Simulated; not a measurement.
# C2H9GeN: one molecule under many settings, part 2 of 2

Gaussian basis; the settings change from run to run. Earlier steps stand in the parts before.

### Step 9. CAM-B3LYP/def2-TZVP

Set apart from the defaults: multiplicity 3, a point charge of 1.00 e beside it, D4 dispersion, high accuracy, the search for lower states set to light.

in.yaml reads:

```yaml
crystal:
  periodic: [false, false, false]
  atoms:
    - {symbol: C, position_ang: [-0.365172, 1.125600, -0.872481]}
    - {symbol: N, position_ang: [-0.269482, 0.183182, 0.216460]}
    - {symbol: C, position_ang: [0.799610, 0.502401, 1.132019]}
    - {symbol: Ge, position_ang: [-0.494917, -1.593566, -0.205027]}
    - {symbol: H, position_ang: [0.541521, 1.168256, -1.500051]}
    - {symbol: H, position_ang: [-0.534936, 2.135124, -0.478453]}
    - {symbol: H, position_ang: [-1.210776, 0.879349, -1.519475]}
    - {symbol: H, position_ang: [0.644830, 1.503932, 1.551773]}
    - {symbol: H, position_ang: [1.798653, 0.495620, 0.663381]}
    - {symbol: H, position_ang: [0.814312, -0.204125, 1.965618]}
    - {symbol: H, position_ang: [-1.803408, -1.704094, -1.002608]}
    - {symbol: H, position_ang: [-0.568164, -2.364779, 1.121758]}
    - {symbol: H, position_ang: [0.668429, -2.161700, -1.058212]}
basis:
  gaussian: {orbitals: def2-TZVP, point_charges: [{charge: 1.00, position_ang: [5.739, -0.899, 0.077]}]}
magnetization: {spin_polarized: true, initial_magnetization: 2}
hamiltonian: {xc: {name: CAM-B3LYP}, dispersion: d4}
accuracy: high
scf: {lower_state_search: light}
output: {forces: true}
```

The run is started by

```sh
$ dft run in.yaml --threads 4 --pin off --events-out ev --progress --plain --max-ram 10444MiB
```

The log of the run:

```text
Functional definition: CAM-B3LYP
  name "CAM-B3LYP"
  cite "Yanai, Tew & Handy, Chem. Phys. Lett. 393, 51 (2004) doi:10.1016/j.cplett.2004.06.011"
  cite "Iikura, Tsuneda, Yanai & Hirao, J. Chem. Phys. 115, 3540 (2001) doi:10.1063/1.1383587"
  cite "Becke, Phys. Rev. A 38, 3098 (1988) doi:10.1103/PhysRevA.38.3098"
  cite "Lee, Yang & Parr, Phys. Rev. B 37, 785 (1988) doi:10.1103/PhysRevB.37.785"
  cite "Vosko, Wilk & Nusair, Can. J. Phys. 58, 1200 (1980) doi:10.1139/p80-159"
  parameter alpha = 0.19
  parameter beta = 0.46
  parameter omega = 0.33/bohr
  parameter ac = 0.81
  # Exact exchange under (alpha + beta erf(omega r))/r, Becke's under what is left of 1/r.
  exchange = (1 - alpha - beta)*b88_x + beta*b88_x_sr(omega) + alpha*exact_x + beta*exact_x_lr(omega)
  correlation = (1 - ac)*vwn5_c + ac*lyp_c
3691 factors; integrals over basis functions are off by at most 4.8e-9 eV
560 factors; integrals over basis functions are off by at most 2.6e-9 eV
mean field evaluation 1: about -60219.6016 eV, gradient 3.7e1 eV
mean field evaluation 2: about -60218.6613 eV, gradient 4.1e1 eV
mean field evaluation 4: about -60225.8677 eV, gradient 3.5e0 eV
mean field evaluation 8: about -60225.9926 eV, gradient 5.4e-1 eV
mean field evaluation 16: about -60226.0110 eV, gradient 2.8e-2 eV
mean field evaluation 32: about -60226.0111 eV, gradient 4.2e-6 eV
mean field -60226.01107553 eV, -2213.2650843693 hartree, gradient 9.1e-8 eV, S^2 2.006490; 4 other end points of the search recorded, 0 dependent functions left out
the calculation of the forces begins
reference -60226.01109906 eV, -2213.2650852339 hartree; 31, 29 occupied and 164, 166 virtual orbitals, 3691 factors
Total energy: -60226.22552261 eV, -2213.2729651540 hartree
Atom 0 at    -0.365172     1.125600    -0.872481 Å, force    -1.283569     1.007328    -0.186497 eV/Å
Atom 1 at    -0.269482     0.183182     0.216460 Å, force     2.537504     3.113540    -0.452204 eV/Å
Atom 2 at     0.799610     0.502401     1.132019 Å, force    -0.638329     0.618592     1.708041 eV/Å
Atom 3 at    -0.494917    -1.593566    -0.205027 Å, force    -0.444996    -4.518486    -0.856018 eV/Å
Atom 4 at     0.541521     1.168256    -1.500051 Å, force     0.069321    -0.412897     0.456148 eV/Å
Atom 5 at    -0.534936     2.135124    -0.478453 Å, force     0.164345    -0.127543     0.059585 eV/Å
Atom 6 at    -1.210776     0.879349    -1.519475 Å, force     0.072491    -0.200573     0.047922 eV/Å
Atom 7 at     0.644830     1.503932     1.551773 Å, force    -0.062034     0.033381    -0.232348 eV/Å
Atom 8 at     1.798653     0.495620     0.663381 Å, force    -0.218196    -0.359764    -0.607222 eV/Å
Atom 9 at     0.814312    -0.204125     1.965618 Å, force    -0.016945    -0.177443    -0.152028 eV/Å
Atom 10 at    -1.803408    -1.704094    -1.002608 Å, force     0.152373     0.467952     0.083622 eV/Å
Atom 11 at    -0.568164    -2.364779     1.121758 Å, force     0.088400     0.347864    -0.063437 eV/Å
Atom 12 at     0.668429    -2.161700    -1.058212 Å, force    -0.290670     0.199490     0.208477 eV/Å
Dipole moment:    -0.452122     0.584945     0.034359 e Å
```

Run time: 31 s. Hardware: 4 threads of Arm Neoverse V1, shared host; peak memory 1.7 GiB.

Largest force 4.620 eV/Å, dipole 3.55 D, ⟨S²⟩ 2.006.

### Step 10. r2SCAN0/def2-SVPD

Set apart from the defaults: atoms shaken by 0.08 Å.

in.yaml reads:

```yaml
crystal:
  periodic: [false, false, false]
  atoms:
    - {symbol: C, position_ang: [-0.399289, 1.182489, -0.603917]}
    - {symbol: N, position_ang: [-0.368768, 0.125262, 0.260626]}
    - {symbol: C, position_ang: [0.866757, 0.586108, 1.277821]}
    - {symbol: Ge, position_ang: [-0.495842, -1.637888, -0.177391]}
    - {symbol: H, position_ang: [0.545472, 1.238593, -1.583425]}
    - {symbol: H, position_ang: [-0.357512, 2.241326, -0.377320]}
    - {symbol: H, position_ang: [-1.366789, 0.889464, -1.406147]}
    - {symbol: H, position_ang: [0.541554, 1.525140, 1.522553]}
    - {symbol: H, position_ang: [1.639540, 0.443286, 0.621981]}
    - {symbol: H, position_ang: [0.770184, -0.285160, 1.950446]}
    - {symbol: H, position_ang: [-1.763023, -1.619644, -0.962294]}
    - {symbol: H, position_ang: [-0.532307, -2.391209, 1.152579]}
    - {symbol: H, position_ang: [0.721954, -2.183368, -1.135232]}
basis:
  gaussian: {orbitals: def2-SVPD}
hamiltonian: {xc: {name: r2SCAN0}}
```

Same command.

The log of the run, shortened:

```text
Functional definition: r2SCAN0
  name "r2SCAN0"
  cite "Bursch, Neugebauer, Ehlert & Grimme, J. Chem. Phys. 156, 134105 (2022) doi:10.1063/5.0086040"
  cite "Furness, Kaplan, Ning, Perdew & Sun, J. Phys. Chem. Lett. 11, 8208 (2020) doi:10.1021/acs.jpclett.0c02405"
  cite "Furness, Kaplan, Ning, Perdew & Sun, J. Phys. Chem. Lett. 11, 9248 (2020) doi:10.1021/acs.jpclett.0c03077"
  parent r2scan
[...]
1533 factors; their error is unknown
[...]
mean field -60212.93732402 eV, -2212.7846328631 hartree, gradient 3.0e-5 eV, S^2 0.000000; 0 other end points of the search recorded, 0 dependent functions left out
reference -60212.93733551 eV, -2212.7846332851 hartree; 30, 30 occupied and 140, 140 virtual orbitals, 1533 factors
Total energy: -60212.93733551 eV, -2212.7846332851 hartree
```

Run time: 4.2 s. Hardware: 4 threads of Arm Neoverse V1, shared host; peak memory 0.39 GiB.

### Step 11. The runs in one table

| level | charge | multiplicity | geometry | functions | energy (eV) | time |
| --- | --- | --- | --- | --- | --- | --- |
| wPBEh/def2-TZVP | 0 | 1 | shaken | 195 | -60211.421 | 2.7 s |
| wPBEh/cc-pVTZ-DK | 0 | 1 | relaxed | 259 | -60813.837 | 8 s |
| revPBE/aug-cc-pVDZ | 0 | 3 | relaxed | 186 | -60218.476 | 12 s |
| PBE-QIDH/def2-SVP | 0 | 1 | relaxed | 119 | -60196.594 | 1.7 s |
| PBE0/cc-pVTZ-DK | 0 | 1 | relaxed, point charge | 259 | -60813.887 | 8 s |
| BHLYP/aug-cc-pVDZ | 1 | 2 | scaled | 186 | -60214.504 | 19 s |
| wB97X/cc-pVTZ-DK | 0 | 1 | shaken | 259 | -60813.028 | 12 s |
| CAM-B3LYP/def2-TZVP | 0 | 3 | relaxed, point charge | 195 | -60226.226 | 31 s |
| r2SCAN0/def2-SVPD | 0 | 1 | shaken | 170 | -60212.937 | 4.2 s |

### Step 12. Results

The summary covers parts 1 to 2.

```
                                         quantity                      value
                                             runs                          9
                                         quickest   PBE-QIDH/def2-SVP, 1.7 s
                                          slowest  CAM-B3LYP/def2-TZVP, 31 s
spread of total energies, same state and geometry                   617.2 eV
```

What this shows: Run time spans a factor of 18, from PBE-QIDH/def2-SVP to CAM-B3LYP/def2-TZVP. The jobs differ in tasks and options as well as level. The totals spread over 617 eV; they can't be compared across methods or bases. Some of these runs are scalar-relativistic and others not, which shifts the totals of all-electron atoms past neon by eV; core potentials, where a basis has them, take the core out of the total altogether.
